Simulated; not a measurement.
# CHGeSi (doublet): trial inputs and their diagnosis at a displaced geometry (v2)

2 inputs are run for CHGeSi (doublet) as typed; the log has to tell whether the result can be used and what must change.

Computed with an electronic-structure code, Gaussian basis. Level: the settings change from run to run.

34 further runs of the same task are left out: 21 that didn't finish, 13 set aside as unsound or not needed.

### Step 1. The system

The geometry is a PBE0/def2-TZVP stationary point (not a proven minimum) with its atoms shifted at random (size 0.100 Å). No spin-orbit coupling is included. The filled d shell of Ge may be among the frozen orbitals whatever the setting's name suggests; the logs give the count.

4 atoms, charge 0, spin multiplicity 2.

Atoms are counted from 1 here; the program's logs count them from 0.

Bond lengths: C1–Ge2 1.806 Å, C1–Si3 1.690 Å, Ge2–H4 1.662 Å. Angles: Ge2–C1–Si3 162.2°, C1–Ge2–H4 111.0°.

### Step 2. Attempt 1

in.yaml

```yaml
crystal:
  periodic: [false, false, false]
  atoms:
    - {symbol: C, position_ang: [0.262257, 0.361178, 1.082616]}
    - {symbol: Ge, position_ang: [-0.037743, 0.061178, 1.032616]}
    - {symbol: Si, position_ang: [0.038883, -0.016393, -2.419706]}
    - {symbol: H, position_ang: [0.122015, -1.362458, 1.875362]}
basis:
  gaussian: {orbitals: STO-3G}
magnetization: {spin_polarized: false, initial_magnetization: 1}
correlation: {method: ccsdt_q_b, electrons: outside_noble_gas}
accuracy: high
scf: {lower_state_search: off}
```

Command:

```bash
dft run in.yaml --threads 1 --pin off --events-out ev --progress --plain --max-ram 2393MiB
```

The log of the run:

```text
Functional definition: HF
  name "HF"
  cite "Fock, Z. Phys. 61, 126 (1930) doi:10.1007/BF01340294"
  parent pbe
  exchange = exact_x
  correlation = 0
these checks for a lower state are left out or cut short: stability, starts, cluster_reference, orbital_swaps, neighbouring_geometries, increment
524 factors; integrals over basis functions are off by at most 4.9e-9 eV
mean field evaluation 1: about -63849.1783 eV, gradient 1.2e2 eV
mean field evaluation 2: about -63849.4815 eV, gradient 1.2e2 eV
mean field evaluation 4: about -63872.2894 eV, gradient 3.0e1 eV
mean field evaluation 8: about -63884.8485 eV, gradient 2.8e0 eV
mean field evaluation 16: about -63884.9114 eV, gradient 2.2e-2 eV
mean field -63884.91188549 eV, -2347.7272090433 hartree, gradient 2.5e-8 eV, S^2 0.750000; 0 other end points of the search recorded, 0 dependent functions left out
20 core orbitals not correlated, not the lowest: weight in the atoms' cores, before any rotation towards them, 0.339 or more for the frozen orbitals, at most 0.345 for the correlated occupied ones
reference -63884.91188549 eV, -2347.7272090433 hartree; 7, 6 occupied and 6, 7 virtual orbitals, 524 factors
second order -1.63751430 eV of doubles, -0.05076009 eV of singles
cycle   1  -2.02586691 eV  change   -3.4e-1 eV  update   6.1e-2
cycle   2  -2.23466620 eV  change   -2.1e-1 eV  update   3.5e-2
cycle   3  -2.26536703 eV  change   -3.1e-2 eV  update   2.5e-2
cycle   4  -2.35878445 eV  change   -9.3e-2 eV  update   2.2e-2
cycle   5  -2.43243414 eV  change   -7.4e-2 eV  update   1.3e-2
cycle   6  -2.41424645 eV  change    1.8e-2 eV  update   4.2e-3
cycle   7  -2.42790431 eV  change   -1.4e-2 eV  update   2.7e-3
cycle   8  -2.42692333 eV  change    9.8e-4 eV  update   1.5e-3
cycle   9  -2.42831160 eV  change   -1.4e-3 eV  update   1.5e-3
cycle  10  -2.42412333 eV  change    4.2e-3 eV  update   1.4e-3
cycle  11  -2.42721980 eV  change   -3.1e-3 eV  update   1.2e-3
cycle  12  -2.42673396 eV  change    4.9e-4 eV  update   1.0e-3
cycle  13  -2.42712938 eV  change   -4.0e-4 eV  update   1.0e-3
cycle  14  -2.42713365 eV  change   -4.3e-6 eV  update   1.0e-3
cycle  15  -2.42695800 eV  change    1.8e-4 eV  update   1.0e-3
cycle  16  -2.42704245 eV  change   -8.4e-5 eV  update   1.0e-3
cycle  17  -2.42693411 eV  change    1.1e-4 eV  update   1.0e-3
cycle  18  -2.42693528 eV  change   -1.2e-6 eV  update   1.0e-3
cycle  19  -2.42689367 eV  change    4.2e-5 eV  update   9.9e-4
cycle  20  -2.42632617 eV  change    5.7e-4 eV  update   1.0e-3
cycle  21  -2.42787667 eV  change   -1.6e-3 eV  update   9.3e-4
cycle  22  -2.42822500 eV  change   -3.5e-4 eV  update   1.0e-3
cycle  23  -2.42784681 eV  change    3.8e-4 eV  update   8.9e-4
cycle  24  -2.42788506 eV  change   -3.8e-5 eV  update   9.2e-4
cycle  25  -2.42745035 eV  change    4.3e-4 eV  update   9.3e-4
cycle  26  -2.42755893 eV  change   -1.1e-4 eV  update   9.5e-4
cycle  27  -2.42755493 eV  change    4.0e-6 eV  update   9.5e-4
cycle  28  -2.42724643 eV  change    3.1e-4 eV  update   9.7e-4
cycle  29  -2.42758298 eV  change   -3.4e-4 eV  update   9.0e-4
cycle  30  -2.42765619 eV  change   -7.3e-5 eV  update   9.2e-4
cycle  31  -2.42786795 eV  change   -2.1e-4 eV  update   9.2e-4
cycle  32  -2.42744495 eV  change    4.2e-4 eV  update   9.1e-4
cycle  33  -2.42739027 eV  change    5.5e-5 eV  update   8.9e-4
cycle  34  -2.42742934 eV  change   -3.9e-5 eV  update   8.8e-4
cycle  35  -2.42735656 eV  change    7.3e-5 eV  update   8.8e-4
cycle  36  -2.42765733 eV  change   -3.0e-4 eV  update   8.7e-4
cycle  37  -2.42782338 eV  change   -1.7e-4 eV  update   9.0e-4
cycle  38  -2.42824591 eV  change   -4.2e-4 eV  update   8.8e-4
cycle  39  -2.42846433 eV  change   -2.2e-4 eV  update   9.5e-4
cycle  40  -2.42851261 eV  change   -4.8e-5 eV  update   8.6e-4
cycle  41  -2.42827722 eV  change    2.4e-4 eV  update   8.5e-4
cycle  42  -2.42826409 eV  change    1.3e-5 eV  update   8.4e-4
cycle  43  -2.42821142 eV  change    5.3e-5 eV  update   8.6e-4
cycle  44  -2.42828766 eV  change   -7.6e-5 eV  update   8.3e-4
cycle  45  -2.42833389 eV  change   -4.6e-5 eV  update   8.3e-4
cycle  46  -2.42908473 eV  change   -7.5e-4 eV  update   8.3e-4
cycle  47  -2.43058392 eV  change   -1.5e-3 eV  update   9.1e-4
cycle  48  -2.43219775 eV  change   -1.6e-3 eV  update   8.7e-4
cycle  49  -2.43306278 eV  change   -8.7e-4 eV  update   7.5e-4
cycle  50  -2.43566385 eV  change   -2.6e-3 eV  update   7.1e-4
cycle  51  -2.43525428 eV  change    4.1e-4 eV  update   7.3e-4
cycle  52  -2.43495825 eV  change    3.0e-4 eV  update   7.4e-4
cycle  53  -2.43505408 eV  change   -9.6e-5 eV  update   7.6e-4
cycle  54  -2.43582425 eV  change   -7.7e-4 eV  update   8.5e-4
cycle  55  -2.43686698 eV  change   -1.0e-3 eV  update   7.5e-4
cycle  56  -2.43787127 eV  change   -1.0e-3 eV  update   7.3e-4
cycle  57  -2.43399818 eV  change    3.9e-3 eV  update   7.0e-4
cycle  58  -2.43334368 eV  change    6.5e-4 eV  update   7.6e-4
cycle  59  -2.43334511 eV  change   -1.4e-6 eV  update   7.1e-4
cycle  60  -2.43118480 eV  change    2.2e-3 eV  update   8.8e-4
cycle  61  -2.43354968 eV  change   -2.4e-3 eV  update   7.9e-4
cycle  62  -2.43388779 eV  change   -3.4e-4 eV  update   7.4e-4
cycle  63  -2.43453735 eV  change   -6.5e-4 eV  update   7.9e-4
cycle  64  -2.43536824 eV  change   -8.3e-4 eV  update   8.4e-4
cycle  65  -2.43980747 eV  change   -4.4e-3 eV  update   9.9e-4
cycle  66  -2.43716029 eV  change    2.6e-3 eV  update   8.1e-4
cycle  67  -2.43509173 eV  change    2.1e-3 eV  update   8.3e-4
cycle  68  -2.43665853 eV  change   -1.6e-3 eV  update   7.6e-4
cycle  69  -2.43507771 eV  change    1.6e-3 eV  update   8.4e-4
cycle  70  -2.43449040 eV  change    5.9e-4 eV  update   7.2e-4
cycle  71  -2.43315796 eV  change    1.3e-3 eV  update   7.0e-4
cycle  72  -2.43788529 eV  change   -4.7e-3 eV  update   7.0e-4
cycle  73  -2.43697444 eV  change    9.1e-4 eV  update   9.3e-4
cycle  74  -2.43577757 eV  change    1.2e-3 eV  update   9.0e-4
cycle  75  -2.43523133 eV  change    5.5e-4 eV  update   7.4e-4
cycle  76  -2.43515895 eV  change    7.2e-5 eV  update   7.6e-4
cycle  77  -2.43550720 eV  change   -3.5e-4 eV  update   7.5e-4
cycle  78  -2.43704082 eV  change   -1.5e-3 eV  update   7.5e-4
cycle  79  -2.43267548 eV  change    4.4e-3 eV  update   7.7e-4
cycle  80  -2.44363768 eV  change   -1.1e-2 eV  update   7.5e-4
cycle  81  -2.44421624 eV  change   -5.8e-4 eV  update   9.1e-4
cycle  82  -2.44049200 eV  change    3.7e-3 eV  update   1.2e-3
cycle  83  -2.45073274 eV  change   -1.0e-2 eV  update   1.2e-3
cycle  84  -2.45303367 eV  change   -2.3e-3 eV  update   1.8e-3
cycle  85  -2.45085316 eV  change    2.2e-3 eV  update   2.2e-3
cycle  86  -2.44778230 eV  change    3.1e-3 eV  update   2.2e-3
cycle  87  -2.45591162 eV  change   -8.1e-3 eV  update   1.7e-3
cycle  88  -2.44250701 eV  change    1.3e-2 eV  update   3.2e-3
cycle  89  -2.43184611 eV  change    1.1e-2 eV  update   1.6e-3
cycle  90  -2.45340052 eV  change   -2.2e-2 eV  update   1.2e-3
cycle  91  -2.41443921 eV  change    3.9e-2 eV  update   2.5e-3
cycle  92  -2.43109348 eV  change   -1.7e-2 eV  update   2.2e-3
cycle  93  -2.41841731 eV  change    1.3e-2 eV  update   1.3e-3
cycle  94  -2.43056755 eV  change   -1.2e-2 eV  update   1.8e-3
cycle  95  -2.43670884 eV  change   -6.1e-3 eV  update   1.4e-3
cycle  96  -2.45517053 eV  change   -1.8e-2 eV  update   1.6e-3
cycle  97  -2.44905050 eV  change    6.1e-3 eV  update   3.9e-3
cycle  98  -2.44873681 eV  change    3.1e-4 eV  update   3.1e-3
cycle  99  -2.45414163 eV  change   -5.4e-3 eV  update   3.0e-3
cycle 100  -2.46089461 eV  change   -6.8e-3 eV  update   4.2e-3
cycle 101  -2.43390553 eV  change    2.7e-2 eV  update   5.6e-3
cycle 102  -2.42361584 eV  change    1.0e-2 eV  update   1.9e-3
cycle 103  -2.41684615 eV  change    6.8e-3 eV  update   1.9e-3
cycle 104  -2.44145807 eV  change   -2.5e-2 eV  update   2.2e-3
cycle 105  -2.44399016 eV  change   -2.5e-3 eV  update   2.6e-3
cycle 106  -2.44240050 eV  change    1.6e-3 eV  update   2.7e-3
cycle 107  -2.43891334 eV  change    3.5e-3 eV  update   2.5e-3
cycle 108  -2.43962131 eV  change   -7.1e-4 eV  update   2.4e-3
cycle 109  -2.44596379 eV  change   -6.3e-3 eV  update   2.9e-3
cycle 110  -2.44851583 eV  change   -2.6e-3 eV  update   3.3e-3
cycle 111  -2.44451615 eV  change    4.0e-3 eV  update   3.8e-3
cycle 112  -2.42087806 eV  change    2.4e-2 eV  update   3.3e-3
cycle 113  -2.43465292 eV  change   -1.4e-2 eV  update   2.2e-3
cycle 114  -2.45029850 eV  change   -1.6e-2 eV  update   2.3e-3
cycle 115  -2.44370135 eV  change    6.6e-3 eV  update   3.8e-3
cycle 116  -2.43219786 eV  change    1.2e-2 eV  update   3.5e-3
cycle 117  -2.41958491 eV  change    1.3e-2 eV  update   2.6e-3
cycle 118  -2.42795506 eV  change   -8.4e-3 eV  update   2.5e-3
cycle 119  -2.42977440 eV  change   -1.8e-3 eV  update   2.2e-3
cycle 120  -2.43121123 eV  change   -1.4e-3 eV  update   2.2e-3
cycle 121  -2.43619656 eV  change   -5.0e-3 eV  update   2.3e-3
cycle 122  -2.42126339 eV  change    1.5e-2 eV  update   2.5e-3
cycle 123  -2.42237303 eV  change   -1.1e-3 eV  update   2.3e-3
cycle 124  -2.44071079 eV  change   -1.8e-2 eV  update   2.0e-3
cycle 125  -2.37372631 eV  change    6.7e-2 eV  update   3.8e-3
cycle 126  -2.44596604 eV  change   -7.2e-2 eV  update   9.3e-3
cycle 127  -2.47240438 eV  change   -2.6e-2 eV  update   3.6e-3
cycle 128  -2.46371119 eV  change    8.7e-3 eV  update   8.5e-3
cycle 129  -2.46270265 eV  change    1.0e-3 eV  update   6.6e-3
cycle 130  -2.46166983 eV  change    1.0e-3 eV  update   6.3e-3
cycle 131  -2.46270045 eV  change   -1.0e-3 eV  update   6.0e-3
cycle 132  -2.46542415 eV  change   -2.7e-3 eV  update   6.2e-3
cycle 133  -2.46549440 eV  change   -7.0e-5 eV  update   6.9e-3
cycle 134  -2.45111448 eV  change    1.4e-2 eV  update   6.9e-3
cycle 135  -2.43451831 eV  change    1.7e-2 eV  update   4.6e-3
cycle 136  -2.43132474 eV  change    3.2e-3 eV  update   2.6e-3
cycle 137  -2.42941497 eV  change    1.9e-3 eV  update   2.4e-3
cycle 138  -2.41792948 eV  change    1.1e-2 eV  update   2.5e-3
cycle 139  -2.41544739 eV  change    2.5e-3 eV  update   2.3e-3
cycle 140  -2.43156922 eV  change   -1.6e-2 eV  update   2.5e-3
cycle 141  -2.42754275 eV  change    4.0e-3 eV  update   2.1e-3
cycle 142  -2.42495177 eV  change    2.6e-3 eV  update   2.1e-3
cycle 143  -2.43021910 eV  change   -5.3e-3 eV  update   2.1e-3
cycle 144  -2.45583302 eV  change   -2.6e-2 eV  update   2.0e-3
cycle 145  -2.42945805 eV  change    2.6e-2 eV  update   3.7e-3
cycle 146  -2.42389013 eV  change    5.6e-3 eV  update   2.1e-3
cycle 147  -2.42202498 eV  change    1.9e-3 eV  update   2.0e-3
cycle 148  -2.41578756 eV  change    6.2e-3 eV  update   2.1e-3
cycle 149  -2.43502010 eV  change   -1.9e-2 eV  update   2.4e-3
cycle 150  -2.41467172 eV  change    2.0e-2 eV  update   2.3e-3
cycle 151  -2.41900673 eV  change   -4.3e-3 eV  update   2.6e-3
cycle 152  -2.41752698 eV  change    1.5e-3 eV  update   2.2e-3
cycle 153  -2.43299027 eV  change   -1.5e-2 eV  update   2.3e-3
cycle 154  -2.46012496 eV  change   -2.7e-2 eV  update   2.1e-3
cycle 155  -2.42025512 eV  change    4.0e-2 eV  update   4.2e-3
cycle 156  -2.41822151 eV  change    2.0e-3 eV  update   2.1e-3
cycle 157  -2.43010984 eV  change   -1.2e-2 eV  update   2.2e-3
cycle 158  -2.42370626 eV  change    6.4e-3 eV  update   2.0e-3
cycle 159  -2.43605676 eV  change   -1.2e-2 eV  update   2.0e-3
cycle 160  -2.43496665 eV  change    1.1e-3 eV  update   2.1e-3
cycle 161  -2.43080853 eV  change    4.2e-3 eV  update   2.4e-3
cycle 162  -2.42816431 eV  change    2.6e-3 eV  update   2.1e-3
cycle 163  -2.42149729 eV  change    6.7e-3 eV  update   2.1e-3
cycle 164  -2.45140592 eV  change   -3.0e-2 eV  update   2.1e-3
cycle 165  -2.42758282 eV  change    2.4e-2 eV  update   3.4e-3
cycle 166  -2.41487183 eV  change    1.3e-2 eV  update   2.0e-3
cycle 167  -2.44329555 eV  change   -2.8e-2 eV  update   2.3e-3
cycle 168  -2.44154544 eV  change    1.8e-3 eV  update   2.6e-3
cycle 169  -2.43795677 eV  change    3.6e-3 eV  update   2.5e-3
cycle 170  -2.43773541 eV  change    2.2e-4 eV  update   2.3e-3
cycle 171  -2.43504368 eV  change    2.7e-3 eV  update   2.3e-3
cycle 172  -2.41686346 eV  change    1.8e-2 eV  update   2.2e-3
cycle 173  -2.43879154 eV  change   -2.2e-2 eV  update   2.3e-3
cycle 174  -2.43878010 eV  change    1.1e-5 eV  update   2.5e-3
cycle 175  -2.43398204 eV  change    4.8e-3 eV  update   2.4e-3
cycle 176  -2.42821390 eV  change    5.8e-3 eV  update   2.3e-3
cycle 177  -2.38018777 eV  change    4.8e-2 eV  update   2.1e-3
cycle 178  -2.44519650 eV  change   -6.5e-2 eV  update   7.3e-3
cycle 179  -2.44350145 eV  change    1.7e-3 eV  update   2.7e-3
cycle 180  -2.44240501 eV  change    1.1e-3 eV  update   2.6e-3
cycle 181  -2.43811764 eV  change    4.3e-3 eV  update   2.5e-3
cycle 182  -2.45088061 eV  change   -1.3e-2 eV  update   2.2e-3
cycle 183  -2.45379877 eV  change   -2.9e-3 eV  update   3.3e-3
cycle 184  -2.45232654 eV  change    1.5e-3 eV  update   3.7e-3
cycle 185  -2.44966485 eV  change    2.7e-3 eV  update   3.5e-3
cycle 186  -2.44257117 eV  change    7.1e-3 eV  update   3.4e-3
cycle 187  -2.41769628 eV  change    2.5e-2 eV  update   2.6e-3
cycle 188  -2.42508935 eV  change   -7.4e-3 eV  update   2.3e-3
cycle 189  -2.42399315 eV  change    1.1e-3 eV  update   2.1e-3
cycle 190  -2.41523075 eV  change    8.8e-3 eV  update   2.1e-3
cycle 191  -2.42027423 eV  change   -5.0e-3 eV  update   2.4e-3
cycle 192  -2.42715881 eV  change   -6.9e-3 eV  update   2.2e-3
cycle 193  -2.42288582 eV  change    4.3e-3 eV  update   2.2e-3
cycle 194  -2.42387213 eV  change   -9.9e-4 eV  update   2.2e-3
cycle 195  -2.43742319 eV  change   -1.4e-2 eV  update   2.2e-3
cycle 196  -2.44873219 eV  change   -1.1e-2 eV  update   2.7e-3
cycle 197  -2.41663291 eV  change    3.2e-2 eV  update   3.4e-3
cycle 198  -2.41453722 eV  change    2.1e-3 eV  update   2.4e-3
cycle 199  -2.39619811 eV  change    1.8e-2 eV  update   2.5e-3
cycle 200  -2.42091983 eV  change   -2.5e-2 eV  update   4.4e-3
cycle 201  -2.45123308 eV  change   -3.0e-2 eV  update   2.2e-3
cycle 202  -2.45367538 eV  change   -2.4e-3 eV  update   3.5e-3
cycle 203  -2.45393303 eV  change   -2.6e-4 eV  update   3.9e-3
cycle 204  -2.45236281 eV  change    1.6e-3 eV  update   4.0e-3
cycle 205  -2.45032829 eV  change    2.0e-3 eV  update   3.7e-3
cycle 206  -2.45471777 eV  change   -4.4e-3 eV  update   3.4e-3
cycle 207  -2.45059459 eV  change    4.1e-3 eV  update   4.0e-3
cycle 208  -2.45091385 eV  change   -3.2e-4 eV  update   3.5e-3
cycle 209  -2.42358442 eV  change    2.7e-2 eV  update   3.5e-3
cycle 210  -2.44541240 eV  change   -2.2e-2 eV  update   2.1e-3
cycle 211  -2.42397333 eV  change    2.1e-2 eV  update   3.1e-3
cycle 212  -2.44848074 eV  change   -2.5e-2 eV  update   2.0e-3
cycle 213  -2.43516747 eV  change    1.3e-2 eV  update   3.4e-3
cycle 214  -2.44290602 eV  change   -7.7e-3 eV  update   2.4e-3
cycle 215  -2.39626304 eV  change    4.7e-2 eV  update   2.9e-3
cycle 216  -2.46726078 eV  change   -7.1e-2 eV  update   4.4e-3
cycle 217  -2.46412194 eV  change    3.1e-3 eV  update   6.6e-3
cycle 218  -2.46437094 eV  change   -2.5e-4 eV  update   6.0e-3
cycle 219  -2.46628464 eV  change   -1.9e-3 eV  update   5.8e-3
cycle 220  -2.46418065 eV  change    2.1e-3 eV  update   6.6e-3
cycle 221  -2.45604685 eV  change    8.1e-3 eV  update   5.9e-3
cycle 222  -2.44902946 eV  change    7.0e-3 eV  update   4.5e-3
cycle 223  -2.44775055 eV  change    1.3e-3 eV  update   3.5e-3
cycle 224  -2.43360468 eV  change    1.4e-2 eV  update   3.4e-3
cycle 225  -2.43401358 eV  change   -4.1e-4 eV  update   2.3e-3
cycle 226  -2.42268045 eV  change    1.1e-2 eV  update   2.4e-3
cycle 227  -2.43538769 eV  change   -1.3e-2 eV  update   2.2e-3
cycle 228  -2.43560267 eV  change   -2.1e-4 eV  update   2.5e-3
cycle 229  -2.42493164 eV  change    1.1e-2 eV  update   2.5e-3
cycle 230  -2.43395440 eV  change   -9.0e-3 eV  update   2.3e-3
cycle 231  -2.42104180 eV  change    1.3e-2 eV  update   2.4e-3
cycle 232  -2.40053185 eV  change    2.1e-2 eV  update   2.2e-3
cycle 233  -2.46812724 eV  change   -6.8e-2 eV  update   3.8e-3
cycle 234  -2.46011980 eV  change    8.0e-3 eV  update   6.5e-3
cycle 235  -2.46418890 eV  change   -4.1e-3 eV  update   5.0e-3
cycle 236  -2.46100675 eV  change    3.2e-3 eV  update   5.8e-3
cycle 237  -2.46018748 eV  change    8.2e-4 eV  update   5.2e-3
cycle 238  -2.46317045 eV  change   -3.0e-3 eV  update   5.0e-3
cycle 239  -2.46014772 eV  change    3.0e-3 eV  update   5.6e-3
cycle 240  -2.46634634 eV  change   -6.2e-3 eV  update   5.0e-3
cycle 241  -2.45475235 eV  change    1.2e-2 eV  update   6.3e-3
cycle 242  -2.43469939 eV  change    2.0e-2 eV  update   4.3e-3
cycle 243  -2.42304984 eV  change    1.2e-2 eV  update   2.3e-3
cycle 244  -2.43818241 eV  change   -1.5e-2 eV  update   2.2e-3
cycle 245  -2.43556537 eV  change    2.6e-3 eV  update   2.6e-3
cycle 246  -2.42078600 eV  change    1.5e-2 eV  update   2.4e-3
cycle 247  -2.42168232 eV  change   -9.0e-4 eV  update   2.2e-3
cycle 248  -2.42172084 eV  change   -3.9e-5 eV  update   2.2e-3
cycle 249  -2.42221462 eV  change   -4.9e-4 eV  update   2.2e-3
cycle 250  -2.42770867 eV  change   -5.5e-3 eV  update   2.3e-3
cycle 251  -2.40437259 eV  change    2.3e-2 eV  update   2.2e-3
cycle 252  -2.42473383 eV  change   -2.0e-2 eV  update   3.4e-3
cycle 253  -2.43039068 eV  change   -5.7e-3 eV  update   2.2e-3
cycle 254  -2.41481287 eV  change    1.6e-2 eV  update   2.1e-3
cycle 255  -2.42939283 eV  change   -1.5e-2 eV  update   3.2e-3
cycle 256  -2.45964088 eV  change   -3.0e-2 eV  update   2.7e-3
cycle 257  -2.43506205 eV  change    2.5e-2 eV  update   5.4e-3
cycle 258  -2.46288336 eV  change   -2.8e-2 eV  update   2.4e-3
cycle 259  -2.44445533 eV  change    1.8e-2 eV  update   6.1e-3
cycle 260  -2.44046643 eV  change    4.0e-3 eV  update   3.1e-3
cycle 261  -2.42340835 eV  change    1.7e-2 eV  update   2.8e-3
cycle 262  -2.45969176 eV  change   -3.6e-2 eV  update   2.2e-3
cycle 263  -2.44636216 eV  change    1.3e-2 eV  update   5.3e-3
cycle 264  -2.43914408 eV  change    7.2e-3 eV  update   3.4e-3
cycle 265  -2.43788652 eV  change    1.3e-3 eV  update   2.7e-3
cycle 266  -2.42931254 eV  change    8.6e-3 eV  update   2.6e-3
cycle 267  -2.44134957 eV  change   -1.2e-2 eV  update   2.3e-3
cycle 268  -2.40620594 eV  change    3.5e-2 eV  update   2.9e-3
cycle 269  -2.43078850 eV  change   -2.5e-2 eV  update   3.2e-3
cycle 270  -2.44059773 eV  change   -9.8e-3 eV  update   2.2e-3
cycle 271  -2.44193275 eV  change   -1.3e-3 eV  update   2.7e-3
cycle 272  -2.44545717 eV  change   -3.5e-3 eV  update   2.9e-3
cycle 273  -2.44479137 eV  change    6.7e-4 eV  update   3.1e-3
cycle 274  -2.44328940 eV  change    1.5e-3 eV  update   3.0e-3
cycle 275  -2.44124807 eV  change    2.0e-3 eV  update   2.9e-3
cycle 276  -2.44308676 eV  change   -1.8e-3 eV  update   2.7e-3
cycle 277  -2.44716024 eV  change   -4.1e-3 eV  update   2.9e-3
cycle 278  -2.41542840 eV  change    3.2e-2 eV  update   3.2e-3
cycle 279  -2.44734592 eV  change   -3.2e-2 eV  update   2.4e-3
cycle 280  -2.37726041 eV  change    7.0e-2 eV  update   3.3e-3
cycle 281  -2.47812929 eV  change   -1.0e-1 eV  update   7.7e-3
cycle 282  -2.46437572 eV  change    1.4e-2 eV  update   9.5e-3
cycle 283  -2.46575424 eV  change   -1.4e-3 eV  update   6.2e-3
cycle 284  -2.48071875 eV  change   -1.5e-2 eV  update   6.5e-3
cycle 285  -2.47043247 eV  change    1.0e-2 eV  update   1.1e-2
cycle 286  -2.46456938 eV  change    5.9e-3 eV  update   7.7e-3
cycle 287  -2.44230378 eV  change    2.2e-2 eV  update   6.3e-3
cycle 288  -2.46787213 eV  change   -2.6e-2 eV  update   3.0e-3
cycle 289  -2.45375052 eV  change    1.4e-2 eV  update   7.0e-3
cycle 290  -2.42650068 eV  change    2.7e-2 eV  update   4.5e-3
cycle 291  -2.41248449 eV  change    1.4e-2 eV  update   2.2e-3
cycle 292  -2.40075055 eV  change    1.2e-2 eV  update   2.7e-3
cycle 293  -2.46543623 eV  change   -6.5e-2 eV  update   3.8e-3
cycle 294  -2.46557286 eV  change   -1.4e-4 eV  update   6.2e-3
cycle 295  -2.47034075 eV  change   -4.8e-3 eV  update   6.2e-3
cycle 296  -2.47069915 eV  change   -3.6e-4 eV  update   7.3e-3
cycle 297  -2.47056132 eV  change    1.4e-4 eV  update   7.5e-3
cycle 298  -2.47006890 eV  change    4.9e-4 eV  update   7.5e-3
cycle 299  -2.46870919 eV  change    1.4e-3 eV  update   7.3e-3
Error: not converged in 300 cycles: update norm 6.979e-3, energy change 1.059e-2 eV, smallest ratio of the change in the update to the step in singles and doubles: 1.3e-4
```

Wall time 19 s (1 thread of Intel Xeon at 2.50GHz, shared host).

**Diagnosis.** The run did not converge. One atom lies on top of another. The shortest distance is 0.43 Å, against 1.66 Å in the geometry of step 1. Fix: restore its position.

[end of part 1 of 2]
